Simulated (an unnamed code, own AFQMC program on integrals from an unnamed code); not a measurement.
# CHBrN (doublet): AFQMC on the coupled-cluster ladder at distance Br1–H2 along a hydrogen transfer = 1.563 Å, cc-pVTZ

Aim: compute CHBrN (doublet) with auxiliary-field quantum Monte Carlo on the same integrals as coupled cluster, and set the energies side by side.

Program: unnamed code, Gaussian basis, and an in-house AFQMC program on its integrals; all values are calculated. Level of theory: cc-pVTZ, frozen cores. These are calculated values, not measurements.

Plan: PBE (unrestricted); r2SCAN (unrestricted); CCSD(T) on UHF; PBE0 (unrestricted); B3LYP (unrestricted); wB97M-V (unrestricted); B2PLYP (unrestricted); Phaseless AFQMC, CISD trial on UHF.

8 further runs of the same task are left out: 1 that didn't finish, 7 set aside as unsound or not needed.

**1. The system**

The geometry derives from fragments relaxed apart (PBE0/def2-TZVP) and kept rigid, so it is no stationary point. A hydrogen atom is moved between rigid fragments. No spin-orbit coupling is included. The filled d shell of Br may be among the frozen orbitals whatever the setting's name suggests; the logs give the count.

4 atoms, charge 0, spin multiplicity 2.

Atoms are counted from 1 here; the program's logs count them from 0.

Bond lengths: Br1–H2 1.563 Å, H2–C4 1.281 Å, N3–C4 1.160 Å. Angles: Br1–H2–C4 180.0°, H2–C4–N3 180.0°.

**2. PBE (unrestricted)**

in.yaml reads:

```yaml
crystal:
  periodic: [false, false, false]
  atoms:
    - {symbol: Br, position_ang: [0.000000, 0.000000, -2.102771]}
    - {symbol: H, position_ang: [0.000000, 0.000000, -0.539771]}
    - {symbol: N, position_ang: [0.000000, 0.000000, 1.901313]}
    - {symbol: C, position_ang: [0.000000, 0.000000, 0.741229]}
basis:
  gaussian: {orbitals: cc-pVTZ}
magnetization: {spin_polarized: true, initial_magnetization: 1}
hamiltonian: {xc: {name: PBE}}
output: {orbitals: {seedname: orbitals}}
```

Started as:

```console
dft run in.yaml --threads 1 --pin off --events-out ev --progress --plain --max-ram 8192MiB --backend cpu
```

The program printed:

```text
Functional definition: PBE
  name "PBE"
  cite "Perdew, Burke & Ernzerhof, Phys. Rev. Lett. 77, 3865 (1996) doi:10.1103/PhysRevLett.77.3865"
  parent pbe
  parameter kappa = 0.804
  parameter beta = 0.06672455060314922
  exchange = pbe_x(kappa = kappa, mu = beta*pi^2/3)
  correlation = pbe_c(beta = beta)
773 factors; their error is unknown
mean field evaluation 1: about -72567.1780 eV, gradient 3.9e1 eV
mean field evaluation 2: about -72515.1140 eV, gradient 9.7e1 eV
mean field evaluation 4: about -72572.5167 eV, gradient 1.8e1 eV
mean field evaluation 8: about -72574.9874 eV, gradient 7.5e-1 eV
mean field evaluation 16: about -72574.9790 eV, gradient 5.5e-4 eV
mean field evaluation 32: about -72574.3639 eV, gradient 1.5e-3 eV
mean field evaluation 64: about -72574.0937 eV, gradient 1.7e0 eV
mean field -72574.97904043 eV, -2667.0812866483 hartree, gradient 1.6e-5 eV, S^2 0.753130; 8 other end points of the search recorded, 0 dependent functions left out
reference -72574.97906658 eV, -2667.0812876093 hartree; 25, 24 occupied and 92, 93 virtual orbitals, 773 factors
Total energy: -72574.97906658 eV, -2667.0812876093 hartree
```

Run time: 10 s. Hardware: 1 thread of AMD EPYC 7R13 (Zen 3), shared host; peak memory 2 GiB.

From the report: ⟨S²⟩ of the determinant 0.753 (pure doublet: 0.75).

**3. r2SCAN (unrestricted)**

Edit in.yaml of step 2 so:

```diff
@@ -10,3 +10,2 @@
 magnetization: {spin_polarized: true, initial_magnetization: 1}
-hamiltonian: {xc: {name: PBE}}
-output: {orbitals: {seedname: orbitals}}
+hamiltonian: {xc: {name: r2SCAN}}
```

Same command.

The program printed, cut to the lines that bear on the results:

```text
Functional definition: r2SCAN
  name "r2SCAN"
  cite "Furness, Kaplan, Ning, Perdew & Sun, J. Phys. Chem. Lett. 11, 8208 (2020) doi:10.1021/acs.jpclett.0c02405"
  cite "Furness, Kaplan, Ning, Perdew & Sun, J. Phys. Chem. Lett. 11, 9248 (2020) doi:10.1021/acs.jpclett.0c03077"
  parent r2scan
[...]
773 factors; their error is unknown
[...]
mean field -72586.52890282 eV, -2667.5057362622 hartree, gradient 5.6e-6 eV, S^2 0.757829; 4 other end points of the search recorded, 0 dependent functions left out
reference -72586.52891081 eV, -2667.5057365558 hartree; 25, 24 occupied and 92, 93 virtual orbitals, 773 factors
Total energy: -72586.52891081 eV, -2667.5057365558 hartree
```

Run time: 16 s. Hardware: 1 thread of AMD EPYC 7R13 (Zen 3), shared host; peak memory 2 GiB.

From the report: ⟨S²⟩ of the determinant 0.758 (pure doublet: 0.75).

**4. CCSD(T) on UHF**

Edit in.yaml of step 3 so:

```diff
@@ -10,2 +10,2 @@
 magnetization: {spin_polarized: true, initial_magnetization: 1}
-hamiltonian: {xc: {name: r2SCAN}}
+correlation: {method: ccsd_t, electrons: outside_noble_gas, hamiltonian_folder: ham}
```

Started as:

```console
dft run in.yaml --threads 1 --pin off --events-out ev --progress --plain --max-ram 24576MiB --backend cuda --devices 0, --max-vram 18GiB
```

The program printed, cut to the lines that bear on the results:

```text
Functional definition: HF
  name "HF"
  cite "Fock, Z. Phys. 61, 126 (1930) doi:10.1007/BF01340294"
  parent pbe
[...]
715 factors; integrals over basis functions are off by at most 1.3e-3 eV
[...]
mean field -72525.98923507 eV, -2665.2809445076 hartree, gradient 9.8e-6 eV, S^2 0.978506; 11 other end points of the search recorded, 0 dependent functions left out
determinant -72525.98923507 eV, -2665.2809445076 hartree, with singles and doubles -72540.21218717 eV, -2665.8036283568 hartree
determinant -72525.55894448 eV, -2665.2651316201 hartree, with singles and doubles -72539.68876281 eV, -2665.7843928663 hartree
determinant -72524.29380321 eV, -2665.2186385360 hartree, with singles and doubles -72537.71213078 eV, -2665.7117529790 hartree
determinant -72524.21967254 eV, -2665.2159142841 hartree, with singles and doubles -72538.38657406 eV, -2665.7365383124 hartree
determinant -72525.98923507 eV, -2665.2809445076 hartree, with singles and doubles -72540.15242825 eV, -2665.8014322569 hartree
determinant -72525.55894448 eV, -2665.2651316201 hartree, with singles and doubles -72539.59941128 eV, -2665.7811092583 hartree
16 core orbitals not correlated: weight in the atoms' cores, before any rotation towards them, 1.000 or more for the frozen orbitals, at most 0.000 for the correlated occupied ones
reference -72525.98923507 eV, -2665.2809445076 hartree; 9, 8 occupied and 92, 93 virtual orbitals, 715 factors
second order -13.13824922 eV of doubles, -0.00000000 eV of singles
cycle   1  -14.16318853 eV  change    4.7e-6 eV  update   2.8e-6
perturbative correction -0.71332476 eV, -0.0262142016 hartree
Total energy: -72540.86574836 eV, -2665.8276462873 hartree
```

Wall time 34 s (1 × NVIDIA H100 80GB HBM3 with 1 thread of AMD EPYC 7R13 (Zen 3), shared host); peak host memory 2 GiB.

From the report: ⟨S²⟩ of the determinant 0.979 (pure doublet: 0.75); correlation -14.8765 eV; T1 0.042; largest double amplitude 0.07.

This run also writes the integrals to the folder ham.

**5. PBE0 (unrestricted)**

Edit in.yaml of step 4 so:

```diff
@@ -10,2 +10,3 @@
 magnetization: {spin_polarized: true, initial_magnetization: 1}
-correlation: {method: ccsd_t, electrons: outside_noble_gas, hamiltonian_folder: ham}
+hamiltonian: {xc: {name: PBE0}}
+output: {orbitals: {seedname: orbitals}}
```

Started as:

```console
dft run in.yaml --threads 1 --pin off --events-out ev --progress --plain --max-ram 8192MiB --backend cpu
```

The program printed:

```text
Functional definition: PBE0
  name "PBE0"
  cite "Adamo & Barone, J. Chem. Phys. 110, 6158 (1999) doi:10.1063/1.478522"
  cite "Perdew, Burke & Ernzerhof, Phys. Rev. Lett. 77, 3865 (1996) doi:10.1103/PhysRevLett.77.3865"
  parent pbe
  parameter a = 0.25
  parameter kappa = 0.804
  parameter beta = 0.06672455060314922
  exchange = (1 - a)*pbe_x(kappa = kappa, mu = beta*pi^2/3) + a*exact_x
  correlation = pbe_c(beta = beta)
824 factors; their error is unknown
mean field evaluation 1: about -72571.2549 eV, gradient 3.3e1 eV
mean field evaluation 2: about -72545.2283 eV, gradient 7.2e1 eV
mean field evaluation 4: about -72575.9622 eV, gradient 6.5e0 eV
mean field evaluation 8: about -72576.2792 eV, gradient 1.9e-1 eV
mean field evaluation 16: about -72576.5037 eV, gradient 2.1e-3 eV
mean field evaluation 32: about -72577.1118 eV, gradient 3.8e-5 eV
mean field -72577.11182102 eV, -2667.1596648891 hartree, gradient 1.0e-5 eV, S^2 0.759442; 3 other end points of the search recorded, 0 dependent functions left out
reference -72577.11184068 eV, -2667.1596656115 hartree; 25, 24 occupied and 92, 93 virtual orbitals, 824 factors
Total energy: -72577.11184068 eV, -2667.1596656115 hartree
```

Wall time 12 s (1 thread of AMD EPYC 7R13 (Zen 3), shared host); peak memory 2 GiB.

From the report: ⟨S²⟩ of the determinant 0.759 (pure doublet: 0.75).

**6. B3LYP (unrestricted)**

Edit in.yaml of step 5 so:

```diff
@@ -10,3 +10,2 @@
 magnetization: {spin_polarized: true, initial_magnetization: 1}
-hamiltonian: {xc: {name: PBE0}}
-output: {orbitals: {seedname: orbitals}}
+hamiltonian: {xc: {name: B3LYP}}
```

Launched as before.

The program printed, cut to the lines that bear on the results:

```text
Functional definition: B3LYP
  name "B3LYP"
  cite "Stephens, Devlin, Chabalowski & Frisch, J. Phys. Chem. 98, 11623 (1994) doi:10.1021/j100096a001"
  cite "Becke, Phys. Rev. A 38, 3098 (1988) doi:10.1103/PhysRevA.38.3098"
  cite "Lee, Yang & Parr, Phys. Rev. B 37, 785 (1988) doi:10.1103/PhysRevB.37.785"
  cite "Vosko, Wilk & Nusair, Can. J. Phys. 58, 1200 (1980) doi:10.1139/p80-159"
[...]
803 factors; their error is unknown
[...]
mean field -72589.23774493 eV, -2667.6052843736 hartree, gradient 1.4e-5 eV, S^2 0.756859; 3 other end points of the search recorded, 0 dependent functions left out
reference -72589.23794356 eV, -2667.6052916733 hartree; 25, 24 occupied and 92, 93 virtual orbitals, 803 factors
Total energy: -72589.23794356 eV, -2667.6052916733 hartree
```

Run time: 11 s. Hardware: 1 thread of AMD EPYC 7R13 (Zen 3), shared host; peak memory 2 GiB.

From the report: ⟨S²⟩ of the determinant 0.757 (pure doublet: 0.75).

**7. wB97M-V (unrestricted)**

Edit in.yaml of step 6 so:

```diff
@@ -10,2 +10,3 @@
 magnetization: {spin_polarized: true, initial_magnetization: 1}
-hamiltonian: {xc: {name: B3LYP}}
+hamiltonian: {xc: {name: wB97M-V}}
+output: {orbitals: {seedname: orbitals}}
```

Launched as before.

The program printed, cut to the lines that bear on the results:

```text
Functional definition: wB97M-V
  name "wB97M-V"
  cite "Mardirossian & Head-Gordon, J. Chem. Phys. 144, 214110 (2016) doi:10.1063/1.4952647"
  cite "Becke, J. Chem. Phys. 107, 8554 (1997) doi:10.1063/1.475007"
  cite "Vydrov & Van Voorhis, J. Chem. Phys. 133, 244103 (2010) doi:10.1063/1.3521275"
  # Of w^i u^j: cxij and so on, Table III.
[...]
  gx(w, u) = 1 - cx + cx01*u + cx10*w
  gss(w, u) = css00 + css04*u^4 + css10*w + css20*w^2 + css43*w^4*u^3
  gos(w, u) = cos00 + cos10*w + (cos20 + cos21*u)*w^2 + (cos60 + cos61*u)*w^6
[...]
      + integral(e_c_pw_mod_opposite_spin*gos(b97_w_opposite, b97_u_opposite)) + vv10(b, c)
795 factors; their error is unknown
137 factors; integrals over basis functions are off by at most 5.1e-5 eV
[...]
mean field -72583.49011968 eV, -2667.3940630417 hartree, gradient 2.5e-5 eV, S^2 0.758432; 1 other end points of the search recorded, 0 dependent functions left out
reference -72583.49015034 eV, -2667.3940641684 hartree; 25, 24 occupied and 92, 93 virtual orbitals, 795 factors
Total energy: -72583.49015034 eV, -2667.3940641684 hartree
```

It took 30 s on 1 thread of AMD EPYC 7R13 (Zen 3), shared host; peak memory 2 GiB.

From the report: ⟨S²⟩ of the determinant 0.758 (pure doublet: 0.75).

**8. B2PLYP (unrestricted)**

Edit in.yaml of step 7 so:

```diff
@@ -10,3 +10,3 @@
 magnetization: {spin_polarized: true, initial_magnetization: 1}
-hamiltonian: {xc: {name: wB97M-V}}
-output: {orbitals: {seedname: orbitals}}
+hamiltonian: {xc: {name: B2PLYP}}
+correlation: {electrons: outside_noble_gas}
```

Launched as before.

The program printed, cut to the lines that bear on the results:

```text
Functional definition: B2PLYP
  name "B2PLYP"
  cite "Grimme, J. Chem. Phys. 124, 034108 (2006) doi:10.1063/1.2148954"
  cite "Becke, Phys. Rev. A 38, 3098 (1988) doi:10.1103/PhysRevA.38.3098"
  cite "Lee, Yang & Parr, Phys. Rev. B 37, 785 (1988) doi:10.1103/PhysRevB.37.785"
[...]
715 factors; integrals over basis functions are off by at most 1.3e-3 eV
[...]
mean field -72570.42628670 eV, -2666.9139760347 hartree, gradient 2.7e-6 eV, S^2 0.774754; 7 other end points of the search recorded, 0 dependent functions left out
16 core orbitals not correlated: weight in the atoms' cores, before any rotation towards them, 1.000 or more for the frozen orbitals, at most 0.000 for the correlated occupied ones
reference -72570.42641358 eV, -2666.9139806972 hartree; 9, 8 occupied and 92, 93 virtual orbitals, 715 factors
second order -17.15890692 eV of doubles, -0.00000000 eV of singles
Total energy: -72575.05931845 eV, -2667.0842368108 hartree
```

Run time: 24 s. Hardware: 1 thread of AMD EPYC 7R13 (Zen 3), shared host; peak memory 2 GiB.

From the report: ⟨S²⟩ of the determinant 0.775 (pure doublet: 0.75).

**9. Phaseless AFQMC, CISD trial on UHF**

It reads the integrals that the CCSD(T) run on this determinant wrote.

Started as:

```console
afqmc ham --method phaseless --trial cisd --walkers 1500 --populations 20 --least-time 60 --time-step 0.005 --steps-per-block 50 --equilibration-blocks 28 --max-blocks 4000 --target-error 0.00024 --factor-cut 1e-05 --start spin_pure --seed 9413 --release-times 0.24,0.51,0.99,1.5 --release-step 0.03 --release-every 4 --taylor-order 6
```

The program printed:

```text
orbitals 101  electrons 9 8  factors 655 of 715
reference energy -2665.28094451 Eh
CCSD correlation -0.52048733 Eh in 16 cycles, weight of the determinant in the CISD state 0.7765
energy of the start -2665.768645 Eh
 block  time / (1/Eh)  mean weight  energy / Eh
     1     0.250  0.9999  -2665.779730
     2     0.500  0.9997  -2665.796670
     3     0.750  1.0010  -2665.808954
     4     1.000  1.0005  -2665.813904
     5     1.250  0.9991  -2665.819277
     6     1.500  0.9999  -2665.821941
     7     1.750  1.0003  -2665.827512
     8     2.000  0.9996  -2665.825482
     9     2.250  1.0002  -2665.824844
    10     2.500  1.0003  -2665.821172
    13     3.250  1.0000  -2665.827363
    17     4.250  1.0003  -2665.830189
    21     5.250  1.0003  -2665.829607
    25     6.250  1.0002  -2665.830095
    29     7.250  0.9998  -2665.831618
    33     8.250  0.9994  -2665.827876
    37     9.250  1.0004  -2665.825663
    41    10.250  0.9999  -2665.834700
    45    11.250  0.9999  -2665.828654
    49    12.250  1.0010  -2665.830618
    53    13.250  1.0004  -2665.829395
    57    14.250  1.0002  -2665.829164
    61    15.250  0.9989  -2665.832626
    65    16.250  1.0005  -2665.829807
    69    17.250  1.0006  -2665.826872
    73    18.250  1.0003  -2665.825357
    77    19.250  1.0006  -2665.834157
    81    20.250  1.0002  -2665.828888
    85    21.250  0.9993  -2665.827768
    89    22.250  1.0007  -2665.832425
    93    23.250  0.9991  -2665.833974
    97    24.250  0.9994  -2665.826990
   101    25.250  1.0002  -2665.828971
   105    26.250  1.0008  -2665.828411
   109    27.250  1.0000  -2665.830099
   113    28.250  1.0006  -2665.827985
   117    29.250  1.0001  -2665.831276
   121    30.250  1.0009  -2665.828535
   125    31.250  1.0001  -2665.828859
   129    32.250  0.9995  -2665.825842
   133    33.250  1.0000  -2665.831143
   137    34.250  0.9997  -2665.825245
   141    35.250  1.0005  -2665.833544
   145    36.250  1.0008  -2665.828403
   149    37.250  0.9997  -2665.829282
   153    38.250  0.9997  -2665.831059
   157    39.250  1.0002  -2665.827493
   161    40.250  1.0008  -2665.831118
   165    41.250  0.9995  -2665.831716
   169    42.250  1.0010  -2665.829445
   173    43.250  0.9992  -2665.829538
   177    44.250  1.0000  -2665.830361
   181    45.250  1.0000  -2665.824775
   185    46.250  0.9995  -2665.823589
   189    47.250  1.0000  -2665.822007
   193    48.250  0.9999  -2665.830520
   197    49.250  0.9999  -2665.829044
error from the spread of 20 populations
released: time / (1/Eh)  energy / Eh  error  mean overlap
  0.24  -2665.830141  0.000480  0.9952
  0.51  -2665.830649  0.000389  0.9896
  0.99  -2665.830779  0.000332  0.9905
  1.50  -2665.830894  0.000327  0.9826
energy -2665.829609 +/- 0.000446 Eh
```

Energy -72540.9192 ± 0.0121 eV. Caveats: constraint bias not in the error; error above the target.

**10. All levels side by side**

On the UHF determinant, counted from CCSD(T) (a yardstick, not exact):

```csv
level,energy (eV),from CCSD(T) (kJ/mol),statistical error (kJ/mol)
HF,-72525.9892,+1435.4,
MP2,-72539.1275,+167.7,
CCSD,-72540.1524,+68.8,
CCSD(T),-72540.8657,0.0,
"Phaseless AFQMC, CISD trial, step 0.005, 1500 walkers",-72540.9192,-5.2,1.2
```

The functionals' totals stand on their own zeros and serve differences with other points: PBE -72574.979 eV; r2SCAN -72586.529 eV; PBE0 -72577.112 eV; B3LYP -72589.238 eV; wB97M-V -72583.490 eV; B2PLYP -72575.059 eV.

**11. Results**

| quantity | value |
| --- | --- |
| Phaseless AFQMC, CISD trial on UHF from CCSD(T) | -5.2 ± 1.2 kJ/mol |

What this shows: On UHF the phaseless walk with the CISD trial lies -5.2 kJ/mol from CCSD(T), 4 times its error bar. Error bars are statistical and leave out the constraint, the time step and what remains of the start.
